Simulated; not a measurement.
YbB2 under changes of volume

One of the cells (11.380 Å³/atom); the others are scaled copies at fixed shape and fractional positions:

```
CELL_PARAMETERS angstrom
3.25030 0.00000 0.00000
-1.62515 2.81484 0.00000
0.00000 0.00000 3.73150
ATOMIC_POSITIONS crystal
Yb 0.00000 0.00000 0.00000
B 0.66667 0.33333 0.50000
B 0.33333 0.66667 0.50000
```

- Program: an electronic-structure code
- Functional: PBE
- Potentials or basis: built-in PAW
- Cutoff: 420 eV (not typed: the program's choice for these potentials)
- k mesh: 9 × 9 × 7
- Occupations: fermi-dirac, width 0.05 eV
- Spin: collinear spin, ferromagnetic start
- Starting moments: [1.0, 0.0, 0.0] μB

```tsv
volume (Å³/atom)	energy over the lowest point (meV/atom)	pressure (GPa)
10.697	32.31	12.9
10.925	16.84	9.1
11.152	?	?
11.380	1.08	2.3
11.608	0.00	-0.7
11.835	2.94	-3.4
12.063	9.60	-5.8
```

What does the run at 11.152 Å³/atom give?

Energy over the lowest point 6.56 meV/atom; pressure 5.5 GPa.

Worked out: A Birch-Murnaghan fit of order 3 (a polynomial in V^(-2/3)) to the other rows has its minimum at 11.55 Å³/atom with B0 = V·E''(V) = 147 GPa and B' = 3.2 at fixed shape and positions, which overstates the stiffness. It gives 6.59 meV/atom at 11.152 Å³/atom, against the run's 6.56, and -dE/dV = 5.5 GPa, against 5.5.

Energies are extrapolated to zero smearing.

Caveats: without U or exact exchange the f levels are misplaced, which can close gaps and shift moments and volumes; the starting moments weren't kept.

Run times: 7 timed runs behind this (PBE single point; inputs of 3 atoms) needed 4.9 to 9.7 s of wall time each (median 8.7 s), on 2 threads of Intel Xeon at 2.7 GHz. Launch command: `dft run input.yaml --threads 2 --pin off --max-ram 5120MiB --backend cpu --events-out ev --progress --plain --runs-dir out`. The hosts were shared with other jobs. The program was a development build.
